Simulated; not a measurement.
# CdTe: a relaxation

The task: find the equilibrium cell of CdTe.

Program: an electronic-structure code. Level of theory: DFT PBEsol, scalar-relativistic, plane waves, PAW. These are calculated values, not measurements.

## Step 1: The system as given

Symmetry: Cmc2_1, No. 36, orthorhombic system. Conventional cell: a = 4.721 Å, b = 8.072 Å, c = 7.637 Å, α = 90.00°, β = 90.00°, γ = 90.00°. Cd (site symmetry m) has 4 Te at 2.86 to 2.88 Å as nearest neighbours. Te (site symmetry m) is surrounded by 4 Cd at 2.86 to 2.88 Å.

As a file:

```xyz
4
Lattice="2.3605 -4.0362 0.0000 2.3605 4.0362 0.0000 0.0000 0.0000 7.6369" Properties=species:S:1:pos:R:3 pbc="T T T"
Cd    2.3605   -2.8130    7.6356
Cd    2.3605    2.8130    3.8171
Te    2.3605    2.5655    6.6836
Te    2.3605   -2.5655    2.8652
```

The structure comes from the Materials Project (structure only).

(A quick probe on a coarse mesh, which set the mesh and smearing, is not shown.)

## Step 3: Full relaxation

Contents of input.yaml:

```yaml
crystal:
  lattice:
    - [2.360541, -4.03615, 0.0]
    - [2.360541, 4.03615, 0.0]
    - [0.0, 0.0, 7.636903]
  atoms:
    - { symbol: Cd, position: [0.848473, 0.151527, 0.999827] }
    - { symbol: Cd, position: [0.151527, 0.848473, 0.499827] }
    - { symbol: Te, position: [0.18219, 0.81781, 0.875173] }
    - { symbol: Te, position: [0.81781, 0.18219, 0.375173] }
basis:
  ecutwfc: 420
kpoints:
  mp_grid: { grid: [10, 10, 6] }
hamiltonian:
  xc: pbesol
scf:
  occupations: { method: gaussian, width: 0.02 }
output:
  forces: true
  stress: true
  eigenvalues: true
relax:
  adjacent_minimum: "off"
  f_tol: 0.005
  max_steps: 80
  cell: { stress_tol: 0.05 }
```

The run is started by

```
$ dft run input.yaml --threads 1 --pin off --max-ram 2560MiB --backend cpu --events-out ev --progress --plain --runs-dir out
```

Before running it: what results should come out? Wanted: relaxed cell; volume; formation energy; gap on the mesh.

As calculated:

| quantity | value |
| --- | --- |
| relaxed cell | a = 4.583 Å, b = 4.583 Å, c = 7.516 Å, α = 90.00°, β = 90.00°, γ = 120.00° |
| space group (0.01 Å) | P6_3mc (No. 186) |
| volume | 34.18 Å³/atom |
| formation energy (elements from runs with the same settings, not shown) | -0.38 eV/atom |
| gap on the mesh | 0.69 eV |

What this shows: Relaxation lowered the volume by 6.1 %. These runs have no spin-orbit coupling; with Te it would split and shift bands.

The gaps are Kohn-Sham values of a semilocal functional, not quasiparticle or optical gaps. Such gaps usually fall short of the measured ones; spin-orbit coupling, left out here, narrows gaps with Te, so the two errors partly cancel.

Timing: one of the runs behind this, the PBEsol cell relaxation (4 atoms in its input), took 5.5 min of wall time on one thread of AMD EPYC 7R13 (Zen 3), with a peak memory of 0.84 GiB. The host was shared, so the time is rough. The program was a development build.
